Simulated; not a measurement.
# CuI: response to strain, part 2 of 2

CuI is deformed so: equal xy, yz and zx engineering shear strains of +2 %. What stress and forces result, by LAPW, PAW and all-electron datasets made for the crystal?

DFT PBE; a Materials Project cell. «Crystal datasets» are all-electron PAW datasets made for this crystal. Earlier steps stand in the parts before.

**5. All-electron PAW on datasets made for the crystal**

input.yaml reads:

```yaml
crystal:
  lattice:
    - [3.6960567263, -3.6737546941, 0.0002208122]
    - [3.7702784537, 3.7484180459, 0.0744425396]
    - [0.0430699767, 0.0430699767, 4.30699767]
  atoms:
    - { symbol: Cu, position: [0.42043883, 0.57956117, 0.75] }
    - { symbol: Cu, position: [0.57956117, 0.42043883, 0.25] }
    - { symbol: I, position: [0.77004268, 0.22995732, 0.75] }
    - { symbol: I, position: [0.22995732, 0.77004268, 0.25] }
kpoints:
  mp_grid: { grid: [5, 5, 6] }
scf:
  occupations: { method: fermi_dirac, width: 0.02 }
hamiltonian:
  xc: pbe
  pseudopotentials: { kind: all_electron, datasets: crystal }
output:
  forces: true
  stress: true
  eigenvalues: true
  efg: { contact_densities: true }
```

Run with:

```sh
$ dft run input.yaml --threads 1 --pin off --max-ram 4096MiB --backend cpu --events-out ev --progress --plain --runs-dir out
```

The log of the run:

```text
hamiltonian.pseudopotentials.datasets: crystal makes datasets for this crystal and solves the spheres of its atoms anew in each pass: cutoff 280.0 eV, the density's 1120.0 eV; for an error of 0.50 meV an atom under PBE, 2.0 meV for the cell; an energy difference from a run of another recipe may be off by several times the error for the cell, under r2SCAN by more, where some 0.1 meV an atom stays at smaller errors; Cu in spheres of 1.217 Å, 11 of its electrons in bands, 8 on its site; I in spheres of 1.334 Å, 7 of its electrons in bands, 10 on its site; only band paths and densities of states list, in semicore columns, the levels of the semicore shells that are solved separately: 3s of Cu, 3p of Cu, 4d of I
I: output.efg is read without spin–orbit coupling, which moves field gradients at and beside such atoms by some per cent and up to a factor of two; PAW files take it under magnetization.noncollinear and magnetization.spin_orbit
Engine: dft
Pseudopotentials: kind: all_electron
Pseudopotential: Cu, paw, valence charge 19, recommended cutoff 280 eV (normal), Koelling and Harmon's equation, gaussian nucleus
Pseudopotential: I, paw, valence charge 17, recommended cutoff 280 eV (normal), Koelling and Harmon's equation, gaussian nucleus
Functional definition: PBE
  parameter kappa = 0.804
  parameter beta = 0.06672455060314922
  exchange = pbe_x(kappa = kappa, mu = beta*pi^2/3)
  correlation = pbe_c(beta = beta)
Crystal: 4 atoms, lattice volume = 119.304 Å³
Basis set: ecut = 280 eV, 1277 PW (Γ), exchange–correlation on 60×60×48 points (8 copies of the dense FFT grid, shifted against one another)
Bands: 22, of which v1, the nominal top of the filled ones, is band 18 counted from 1 (17 counted from 0)
Symmetry: 2 space group operations
Space group: P-1 (ITA 2), of the structure as read, at distance tolerance 4.9e-5 Å
k-points: 76 of 150
Non-local potential: Cu, projectors of the file, l = 0: 1, l = 1: 1, l = 2: 2
Non-local potential: I, projectors of the file, l = 0: 1, l = 1: 1
PAW form: soft (Blöchl's): semilocal exchange-correlation on the pseudo side does not see the compensation charge
PAW one-centre angular grid: Cu, 590 points (default); XC on its mesh's 1885 points in the sphere
PAW one-centre angular grid: I, 110 points (default); XC on its mesh's 1849 points in the sphere
Initial density: superposition of atomic densities (neutral atoms: chi_scale 0, normalization atom)
Initial wavefunctions: pseudopotential atomic-orbital guess
Functional: x = pbe(κ = 0.804, μ = 0.2195149727645171), c = pbe(β = 0.06672455060314922)
iter 1 solved again at ethr=1.02e-2 eV; its pass at ethr=1.00e-1 eV (dr2=3.66e0 eV) is discarded
SCF iter   1: F=—  HF=-477353.349936 eV  |F-HF|=—  |Δ(HF+E_count)|=         —  Δρ=5.33e-2  dr2=3.08e0  ethr=1.02e-2  ⟨swp⟩=4.0  Hψ=9088  notcnv=0
preconditioner: auto → Resta (q_TF=auto, 2.234 Å⁻¹)  ε∞=9.8  [insulator: Δε(μ)=0.341 eV  Ē_g=6.886 eV  σ=0.020 eV  W_gap=1.00  n_scr=22 (ndim 8)  ℏωp=20.4 eV  f_vac=0.014  D(μ)=0.00/eV (n_scr^D=0)  ε∞_Penn≈9.8]
SCF iter   2: F=—  HF=-477353.280891 eV  |F-HF|=—  |Δ(HF+E_count)|=   6.90e-2  Δρ=2.50e-2  dr2=6.86e-1  ethr=8.55e-3  ⟨swp⟩=3.4  Hψ=4853  notcnv=0  defer=2
SCF iter   3: F=—  HF=-477352.757321 eV  |F-HF|=—  |Δ(HF+E_count)|=   5.24e-1  Δρ=1.32e-2  dr2=1.92e-1  ethr=1.91e-3  ⟨swp⟩=3.7  Hψ=4770  notcnv=0  defer=2
iter 4 solved again at ethr=3.62e-5 eV; its pass at ethr=5.34e-4 eV (dr2=1.30e-2 eV) is discarded
SCF iter   4: F=—  HF=-477352.722899 eV  |F-HF|=—  |Δ(HF+E_count)|=   3.44e-2  Δρ=2.79e-3  dr2=1.22e-2  ethr=3.62e-5  ⟨swp⟩=3.5  Hψ=7720  notcnv=0  defer=18
SCF iter   5: F=—  HF=-477352.723083 eV  |F-HF|=—  |Δ(HF+E_count)|=   1.84e-4  Δρ=1.71e-3  dr2=4.67e-3  ethr=3.39e-5  ⟨swp⟩=2.2  Hψ=3328  notcnv=0  defer=7
SCF iter   6: F=—  HF=-477352.724461 eV  |F-HF|=—  |Δ(HF+E_count)|=   1.38e-3  Δρ=4.97e-4  dr2=5.11e-4  ethr=1.30e-5  ⟨swp⟩=3.1  Hψ=4205  notcnv=0  defer=6
SCF iter   7: F=—  HF=-477352.724538 eV  |F-HF|=—  |Δ(HF+E_count)|=   7.73e-5  Δρ=1.82e-4  dr2=9.14e-5  ethr=1.42e-6  ⟨swp⟩=2.7  Hψ=3177  notcnv=0  defer=3
SCF iter   8: F=—  HF=-477352.724579 eV  |F-HF|=—  |Δ(HF+E_count)|=   4.10e-5  Δρ=1.05e-4  dr2=2.05e-5  ethr=2.54e-7  ⟨swp⟩=3.0  Hψ=3354  notcnv=0  defer=2
SCF iter   9: F=—  HF=-477352.724610 eV  |F-HF|=—  |Δ(HF+E_count)|=   3.08e-5  Δρ=8.67e-5  dr2=8.11e-6  ethr=5.68e-8  ⟨swp⟩=3.0  Hψ=4295  notcnv=0  defer=1
SCF iter  10: F=—  HF=-477352.724609 eV  |F-HF|=—  |Δ(HF+E_count)|=   7.01e-7  Δρ=1.05e-5  dr2=1.70e-7  ethr=2.25e-8  ⟨swp⟩=3.0  Hψ=4089  notcnv=0
SCF iter  11: F=—  HF=-477352.724609 eV  |F-HF|=—  |Δ(HF+E_count)|=   2.02e-7  Δρ=1.02e-5  dr2=1.08e-7  ethr=4.72e-10  ⟨swp⟩=4.0  Hψ=4781  notcnv=0
SCF iter  12: F=-477352.724609 eV  HF=-477352.724609 eV  |F-HF|=5.94e-9  |Δ(HF+E_count)|=   2.10e-9  Δρ=2.75e-6  dr2=8.03e-9  ethr=3.00e-10  ⟨swp⟩=3.0  Hψ=3543  notcnv=0
SCF 1 converged in 12 iterations: F = -477352.724607 eV  dr2 = 8.03e-9
  Residual-converged pass: ⟨swp⟩=4.0  Hψ=4811  notcnv=0  max |occ|·‖R‖ = 6.6e-6 eV (tolerance 6.7e-6 eV)  dr2=6.90e-9  dr2_onsite=8.80e-9  max |Δocc| = 1.2e-16
SCF converged after 12 iterations
Free energy (F): -477352.724607 eV
Harris-Foulkes:  -477352.724607 eV  (|F-HF|=5.94e-9)
Internal energy: -477352.724607 eV  (E = F + TS)
E sigma→0 (E₀):  -477352.724607 eV
Past the cutoff: the bands carry plane waves up to 1.75 times it, of which those up to 1.5 times it add -0.000627 eV an atom, each by itself; the spheres take 0.000649 eV an atom off the energy for waves past 1.75 times it
By the cutoff:   a pressure is off by up to 0.008 GPa (1.2 times the spheres' own share and the shells' term, over an atom's volume, and 0.004 GPa: a bound that held against runs at twice the plane waves)
Past the cutoffs: a stress includes 0.0047 GPa for waves and charges beyond them, in addition to the slope of what the spheres take
In the spheres:  the bands' charges fall short by 2.2e-6 e at most (sound up to 1e-3), those of shells solved beside the bands by 1.9e-7 e (sound up to 5e-4)
Fermi energy:    8.907343 eV
--- Per-component energies (eV) ---
  The terms above E_closure are by the made datasets' own strengths, without shells solved beside the bands.
--- Forces (eV/Å), atoms counted from 1 ---
  atom   1  Cu    -0.00776703     0.10537732     0.04042011
  atom   2  Cu     0.00776703    -0.10537732    -0.04042011
  atom   3  I      0.00241479    -0.14249910     0.12234155
  atom   4  I     -0.00241479     0.14249910    -0.12234155
  max |Σ_I F_I| component: 0.00e0 eV/Å
--- Stress (GPa, compression-positive) ---
        0.902610       0.023927      -0.118403
        0.023927       1.603699      -0.691581
       -0.118403      -0.691581       1.622294
  P = ⅓ Tr σ = 1.3762 GPa (13.762 kbar)
  It holds what live shells' own plane waves past their cutoff add
--- PAW observables at the nuclei: V_zz in 10²¹ V/m², potentials from the cell's mean, atoms counted from 1 ---
  atom   1  Cu V_zz =    +4.397903   η = 0.5394   by run symmetry: allowed
            electrostatic potential = -3753.967272 V   contact ρ = 147621.012423 e/Å³
  atom   2  Cu V_zz =    +4.397903   η = 0.5394   by run symmetry: allowed
            electrostatic potential = -3753.967272 V   contact ρ = 147621.012423 e/Å³
  atom   3  I  V_zz =   -41.746348   η = 0.4905   by run symmetry: allowed
            electrostatic potential = -8886.970383 V   contact ρ = 1603738.712354 e/Å³
  atom   4  I  V_zz =   -41.746348   η = 0.4905   by run symmetry: allowed
            electrostatic potential = -8886.970383 V   contact ρ = 1603738.712354 e/Å³
--- Band table (eV; the first three rows and the last of 76) ---
  k-point 0: bands = ["-5.4718", "-4.7294", "2.8128", "4.1562", "4.3810", "4.4481", "4.5322", "5.7221", "5.8370", "6.0584", "6.1559", "6.2495", "6.4805", "6.5494", "6.6062", "6.9162", "7.4732", "8.3964", "9.4172", "10.1326"]
  k-point 1: bands = ["-5.3796", "-4.7259", "2.9254", "4.1126", "4.1656", "4.2681", "4.5179", "5.5529", "5.8237", "5.8403", "6.1783", "6.2011", "6.3599", "6.5683", "6.8769", "6.9068", "7.3410", "7.7370", "10.1070", "10.3510"]
  k-point 2: bands = ["-5.1487", "-4.7576", "3.0254", "3.4229", "3.9704", "4.3193", "4.7075", "5.3906", "5.5790", "5.9194", "6.1500", "6.2956", "6.4368", "6.5059", "6.8111", "6.8239", "6.9731", "7.0128", "11.0386", "11.1381"]
  k-point 75: bands = ["-5.0930", "-4.9821", "2.8806", "3.5604", "4.3026", "4.4111", "4.6563", "5.4226", "5.5711", "5.9490", "6.1159", "6.1600", "6.2227", "6.5339", "6.7154", "6.9369", "7.1708", "7.6004", "11.1322", "11.8568"]
```

It took 29 s on 1 thread of Intel Xeon Platinum 8488C (Sapphire Rapids), shared host; peak memory 0.95 GiB.

This run gives: pressure 1.38 GPa; gap on the k mesh 1.02 eV; largest force 0.188 eV/Å; Vzz Cu1 4.40 (η = 0.54), I3 -41.7 (η = 0.49) (10²¹ V/m²).

**6. Stress and forces compared**

Stress (GPa, compression positive):

```csv
method,xx,yy,zz,yz,xz,xy
LAPW,0.90,1.60,1.62,-0.69,-0.12,0.02
PAW,0.91,1.59,1.62,-0.69,-0.12,0.02
crystal datasets,0.90,1.60,1.62,-0.69,-0.12,0.02
```

Forces (eV/Å):

| atom | LAPW x | LAPW y | LAPW z | PAW x | PAW y | PAW z | crystal datasets x | crystal datasets y | crystal datasets z |
| --- | --- | --- | --- | --- | --- | --- | --- | --- | --- |
| Cu1 | -0.008 | 0.105 | 0.040 | -0.008 | 0.106 | 0.041 | -0.008 | 0.105 | 0.040 |
| Cu2 | 0.008 | -0.105 | -0.040 | 0.008 | -0.106 | -0.041 | 0.008 | -0.105 | -0.040 |
| I3 | 0.002 | -0.142 | 0.122 | 0.002 | -0.140 | 0.122 | 0.002 | -0.142 | 0.122 |
| I4 | -0.002 | 0.142 | -0.122 | -0.002 | 0.140 | -0.122 | -0.002 | 0.142 | -0.122 |

| method | pressure (GPa) | gap on the k mesh (eV) | largest force (eV/Å) | Vzz Cu1 (10²¹ V/m²) | Vzz I3 (10²¹ V/m²) | SCF cycles, all passes |
| --- | --- | --- | --- | --- | --- | --- |
| LAPW | 1.38 | 1.02 | 0.188 | – | – | 11 |
| PAW | 1.37 | 1.02 | 0.186 | 4.46 | -41.79 | 8 |
| crystal datasets | 1.38 | 1.02 | 0.188 | 4.40 | -41.75 | 12 |

**7. Outcome**

The summary covers parts 1 to 2.

| quantity | value |
| --- | --- |
| pressure | LAPW 1.38, PAW 1.37, crystal datasets 1.38 GPa |
| largest shear or deviatoric stress (LAPW) | 0.69 GPa |

What this shows: The largest part of the stress beyond the pressure is 0.69 GPa in size, in the yz component; the atoms are carried along and not relaxed. No run of the undeformed cell stands beside it, so the pressure holds what the given cell had before the change. PAW: stress within 0.01 GPa of LAPW, forces within 3 meV/Å. Crystal datasets: stress within 0.01 GPa of LAPW, forces within 1 meV/Å. Spin-orbit coupling is left out, though the cell holds I; in elements this heavy it can shift bands and gaps by tenths of an eV.

The gaps are Kohn-Sham values of a semilocal functional, not quasiparticle or optical gaps. Such gaps usually fall short of the measured ones; spin-orbit coupling, left out here, narrows gaps with I, so the two errors partly cancel.
